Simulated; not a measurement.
# TiRh: biaxial against axial strain, part 2 of 2

The task, for TiRh: strain the cell in the xy plane and along z independently.

DFT PBE, scalar-relativistic, plane waves, PAW. Earlier steps stand in the parts before.

## Step 14: p = -0.025, q = -0.050

Input file input.yaml:

```yaml
crystal:
  lattice:
    - [2.9133, 0.0, 0.0]
    - [0.0, 2.9133, 0.0]
    - [0.0, 0.0, 3.1825]
  atoms:
    - { symbol: Ti, position: [0.5, 0.5, 0.5] }
    - { symbol: Rh, position: [0.0, 0.0, 0.0] }
basis:
  ecutwfc: 420
kpoints:
  mp_grid: { grid: [16, 16, 14] }
hamiltonian:
  xc: pbe
scf:
  occupations: { method: gaussian, width: 0.15 }
output:
  forces: true
  stress: true
  eigenvalues: true
```

The log of the run (excerpt; [...] marks lines left out):

```text
Warning: RAYON_NUM_THREADS=1 ignored (pool sized by the plan → 1); use --threads N
[...]
Pseudopotentials: kind: paw
Pseudopotential: Ti, paw, valence charge 12, recommended cutoff 420 eV (normal), Ti.paw
Pseudopotential: Rh, paw, valence charge 17, recommended cutoff 420 eV (normal), Rh.paw
Functional definition: PBE
[...]
Crystal: 2 atoms, lattice volume = 27.011 Å³
Basis set: ecut = 420 eV, 535 PW (Γ), exchange–correlation on 40×40×48 points (8 copies of the dense FFT grid, shifted against one another)
Bands: 19, of which v1, the nominal top of the filled ones, is band 15 counted from 1 (14 counted from 0)
Symmetry: 16 space group operations
Space group: P4/mmm (ITA 123), of the structure as read, at distance tolerance 3.0e-5 Å
k-points: 360 of 3584
[...]
SCF iter   1: F=—  HF=-8903.825360 eV  |F-HF|=—  |Δ(HF+E_count)|=         —  Δρ=6.94e-3  dr2=8.83e-3  ethr=1.77e-3  ⟨swp⟩=4.3  Hψ=26329  notcnv=0
[...]
SCF converged after 6 iterations
Free energy (F): -8903.824875 eV
[...]
E sigma→0 (E₀):  -8903.811347 eV
Entropy (-TS):   -0.027055 eV (-13.527 meV/atom)
Fermi energy:    20.947473 eV
[...]
--- Forces (eV/Å), atoms counted from 1 ---
  atom   1  Ti     0.00000000    -0.00000000    -0.00000000
  atom   2  Rh    -0.00000000     0.00000000     0.00000000
[...]
--- Stress (GPa, compression-positive) ---
       23.673303      -0.000000       0.000000
       -0.000000      23.673303      -0.000000
        0.000000      -0.000000      27.970522
  P = ⅓ Tr σ = 25.1057 GPa (251.057 kbar)
--- Band table (eV; the first three rows and the last of 360) ---
  k-point 0: bands = ["-58.2394", "-36.3984", "-26.1294", "-26.0876", "-26.0876", "-12.5941", "-12.4865", "-12.4865", "12.9873", "14.9142", "15.0268", "18.1259", "18.1259", "18.7466", "21.3625", "22.2083", "23.7664", "23.8676", "23.8676"]
[...]
```

It took 5.5 s on 1 thread of an x86-64 CPU, shared host; peak memory 0.5 GiB.

## Step 15: Point p = -0.025, q = 0.000

input.yaml: that of step 14 with these lines changed.

```diff
@@ -4,3 +4,3 @@
     - [0.0, 2.9133, 0.0]
-    - [0.0, 0.0, 3.1825]
+    - [0.0, 0.0, 3.35]
   atoms:
```

The log of the run (excerpt; [...] marks lines left out):

```text
[...]
SCF converged after 6 iterations
Free energy (F): -8903.998011 eV
[...]
E sigma→0 (E₀):  -8903.984049 eV
Entropy (-TS):   -0.027925 eV (-13.962 meV/atom)
Fermi energy:    19.578447 eV
[...]
--- Forces (eV/Å), atoms counted from 1 ---
  atom   1  Ti     0.00000000    -0.00000000    -0.00000000
  atom   2  Rh    -0.00000000     0.00000000     0.00000000
[...]
--- Stress (GPa, compression-positive) ---
       11.192208      -0.000000       0.000000
       -0.000000      11.192208      -0.000000
        0.000000      -0.000000      11.469367
  P = ⅓ Tr σ = 11.2846 GPa (112.846 kbar)
--- Band table (eV; the first three rows and the last of 360) ---
  k-point 0: bands = ["-59.3557", "-37.7280", "-27.2470", "-27.1850", "-27.1850", "-13.9394", "-13.8013", "-13.8013", "11.9822", "14.0519", "14.2256", "17.0265", "17.0265", "17.8863", "19.8222", "20.9586", "22.3284", "22.4526", "22.4526"]
[...]
```

It took 5.8 s on 1 thread of an x86-64 CPU, shared host; peak memory 0.51 GiB.

## Step 16: p = -0.025, q = 0.050

input.yaml: that of step 15 with these lines changed.

```diff
@@ -4,3 +4,3 @@
     - [0.0, 2.9133, 0.0]
-    - [0.0, 0.0, 3.35]
+    - [0.0, 0.0, 3.5175]
   atoms:
```

The log of the run (excerpt; [...] marks lines left out):

```text
[...]
SCF converged after 6 iterations
Free energy (F): -8904.036148 eV
[...]
E sigma→0 (E₀):  -8904.022697 eV
Entropy (-TS):   -0.026901 eV (-13.450 meV/atom)
Fermi energy:    18.319860 eV
[...]
--- Forces (eV/Å), atoms counted from 1 ---
  atom   1  Ti     0.00000000    -0.00000000    -0.00000000
  atom   2  Rh    -0.00000000     0.00000000     0.00000000
[...]
--- Stress (GPa, compression-positive) ---
        2.333447      -0.000000       0.000000
       -0.000000       2.333447      -0.000000
        0.000000      -0.000000      -2.564131
  P = ⅓ Tr σ = 0.7009 GPa (7.009 kbar)
--- Band table (eV; the first three rows and the last of 360) ---
  k-point 0: bands = ["-60.3465", "-38.9497", "-28.2461", "-28.1558", "-28.1558", "-15.1616", "-15.0121", "-15.0121", "11.0871", "13.2711", "13.5021", "16.0777", "16.0777", "17.1005", "18.4358", "19.7320", "21.0347", "21.1575", "21.1575"]
[...]
```

It took 4.4 s on 1 thread of an x86-64 CPU, shared host; peak memory 0.51 GiB.

## Step 17: p = 0.000, q = -0.025

input.yaml: that of step 16 with these lines changed.

```diff
@@ -2,5 +2,5 @@
   lattice:
-    - [2.9133, 0.0, 0.0]
-    - [0.0, 2.9133, 0.0]
-    - [0.0, 0.0, 3.5175]
+    - [2.988, 0.0, 0.0]
+    - [0.0, 2.988, 0.0]
+    - [0.0, 0.0, 3.26625]
   atoms:
```

The log of the run (excerpt; [...] marks lines left out):

```text
[...]
SCF converged after 6 iterations
Free energy (F): -8904.024377 eV
[...]
E sigma→0 (E₀):  -8904.009642 eV
Entropy (-TS):   -0.029470 eV (-14.735 meV/atom)
Fermi energy:    19.111527 eV
[...]
--- Forces (eV/Å), atoms counted from 1 ---
  atom   1  Ti     0.00000000     0.00000000     0.00000000
  atom   2  Rh    -0.00000000     0.00000000     0.00000000
[...]
--- Stress (GPa, compression-positive) ---
        4.728508       0.000000       0.000000
        0.000000       4.728508       0.000000
        0.000000       0.000000       8.005998
  P = ⅓ Tr σ = 5.8210 GPa (58.210 kbar)
--- Band table (eV; the first three rows and the last of 360) ---
  k-point 0: bands = ["-59.8542", "-38.3539", "-27.7304", "-27.7059", "-27.7059", "-14.5450", "-14.4599", "-14.4599", "11.5113", "13.6962", "13.7959", "16.5560", "16.5560", "17.1124", "19.5086", "20.2655", "21.6543", "21.7416", "21.7416"]
[...]
```

It took 4.5 s on 1 thread of an x86-64 CPU, shared host; peak memory 0.51 GiB.

## Step 18: Point p = 0.000, q = 0.025

input.yaml: that of step 17 with these lines changed.

```diff
@@ -4,3 +4,3 @@
     - [0.0, 2.988, 0.0]
-    - [0.0, 0.0, 3.26625]
+    - [0.0, 0.0, 3.43375]
   atoms:
```

The log of the run (excerpt; [...] marks lines left out):

```text
Warning: RAYON_NUM_THREADS=1 ignored (pool sized by the plan → 1); use --threads N
[...]
Pseudopotentials: kind: paw
Pseudopotential: Ti, paw, valence charge 12, recommended cutoff 420 eV (normal), Ti.paw
Pseudopotential: Rh, paw, valence charge 17, recommended cutoff 420 eV (normal), Rh.paw
Functional definition: PBE
[...]
Crystal: 2 atoms, lattice volume = 30.657 Å³
Basis set: ecut = 420 eV, 583 PW (Γ), exchange–correlation on 40×40×48 points (8 copies of the dense FFT grid, shifted against one another)
Bands: 19, of which v1, the nominal top of the filled ones, is band 15 counted from 1 (14 counted from 0)
Symmetry: 16 space group operations
Space group: P4/mmm (ITA 123), of the structure as read, at distance tolerance 3.1e-5 Å
k-points: 360 of 3584
[...]
SCF iter   1: F=—  HF=-8904.040736 eV  |F-HF|=—  |Δ(HF+E_count)|=         —  Δρ=4.08e-3  dr2=1.25e-3  ethr=1.77e-3  ⟨swp⟩=4.3  Hψ=26093  notcnv=0
[...]
SCF iter   6: F=-8904.041145 eV  HF=-8904.041145 eV  |F-HF|=1.38e-10  |Δ(HF+E_count)|=   3.52e-9  Δρ=2.32e-6  dr2=7.28e-10  ethr=7.51e-11  ⟨swp⟩=1.4  Hψ=21390  notcnv=0
[...]
SCF converged after 6 iterations
Free energy (F): -8904.041145 eV
[...]
E sigma→0 (E₀):  -8904.026020 eV
Entropy (-TS):   -0.030250 eV (-15.125 meV/atom)
Fermi energy:    17.872598 eV
[...]
--- Forces (eV/Å), atoms counted from 1 ---
  atom   1  Ti     0.00000000     0.00000000     0.00000000
  atom   2  Rh    -0.00000000     0.00000000     0.00000000
[...]
--- Stress (GPa, compression-positive) ---
       -4.013874       0.000000       0.000000
        0.000000      -4.013874       0.000000
        0.000000       0.000000      -4.094538
  P = ⅓ Tr σ = -4.0408 GPa (-40.408 kbar)
--- Band table (eV; the first three rows and the last of 360) ---
  k-point 0: bands = ["-60.8731", "-39.5682", "-28.7479", "-28.7105", "-28.7105", "-15.7702", "-15.6611", "-15.6611", "10.6223", "12.9004", "13.0547", "15.5541", "15.5541", "16.3170", "18.1128", "19.1204", "20.3490", "20.4545", "20.4545"]
[...]
```

Wall time 4.7 s (1 thread of an x86-64 CPU, shared host); peak memory 0.52 GiB.

## Step 19: Point p = 0.025, q = -0.050

input.yaml: that of step 18 with these lines changed.

```diff
@@ -2,5 +2,5 @@
   lattice:
-    - [2.988, 0.0, 0.0]
-    - [0.0, 2.988, 0.0]
-    - [0.0, 0.0, 3.43375]
+    - [3.0627, 0.0, 0.0]
+    - [0.0, 3.0627, 0.0]
+    - [0.0, 0.0, 3.1825]
   atoms:
```

The log of the run (excerpt; [...] marks lines left out):

```text
[...]
SCF converged after 6 iterations
Free energy (F): -8904.019091 eV
[...]
E sigma→0 (E₀):  -8904.002906 eV
Entropy (-TS):   -0.032370 eV (-16.185 meV/atom)
Fermi energy:    18.628271 eV
[...]
--- Forces (eV/Å), atoms counted from 1 ---
  atom   1  Ti     0.00000000     0.00000000     0.00000000
  atom   2  Rh     0.00000000    -0.00000000     0.00000000
[...]
--- Stress (GPa, compression-positive) ---
        0.527844       0.000000       0.000000
        0.000000       0.527844       0.000000
        0.000000       0.000000       3.043376
  P = ⅓ Tr σ = 1.3664 GPa (13.664 kbar)
--- Band table (eV; the first three rows and the last of 360) ---
  k-point 0: bands = ["-60.2939", "-38.9325", "-28.1628", "-28.1584", "-28.1584", "-15.0965", "-15.0641", "-15.0641", "11.0894", "13.3796", "13.4153", "16.1751", "16.1751", "16.4183", "19.2192", "19.5585", "21.0533", "21.0946", "21.0946"]
[...]
```

It took 4.7 s on 1 thread of an x86-64 CPU, shared host; peak memory 0.51 GiB.

## Step 20: The scan collected

Energy above the undisturbed cell in meV/atom; points alike by symmetry are filled in, and a dash was not computed:

```
 p \ q  -0.050  -0.025  0.000  0.025  0.050
-0.050   246.8   165.5  105.9   66.2   44.6
-0.025   111.0       –   24.5      –    5.4
 0.000    37.6    11.3    0.0    2.9   18.7
 0.025    13.9       –      –      –      –
 0.050    30.0       –   79.2      –  162.0
```

Pressure in GPa:

```
 p \ q  -0.050  -0.025  0.000  0.025  0.050
-0.050    41.8    32.9   25.0   18.1   12.0
-0.025    25.1       –   11.3      –    0.7
 0.000    11.9     5.8    0.5   -4.0   -8.0
 0.025     1.4       –      –      –      –
 0.050    -7.0       –  -14.2      –  -19.7
```

## Step 21: Outcome

What follows sums up all 2 parts.

| quantity | value |
| --- | --- |
| highest point | 246.8 meV/atom at (p, q) = (-0.050, -0.050) |
| lowest point away from the origin | 2.9 meV/atom at (0.000, 0.025) |

No computed point lies below the origin. At |p| = |q| = 0.050, points where p and q have the same sign cost 204.4 meV/atom on average, those of opposite sign 37.3: stretching in the plane is cheaper with a contraction along z.
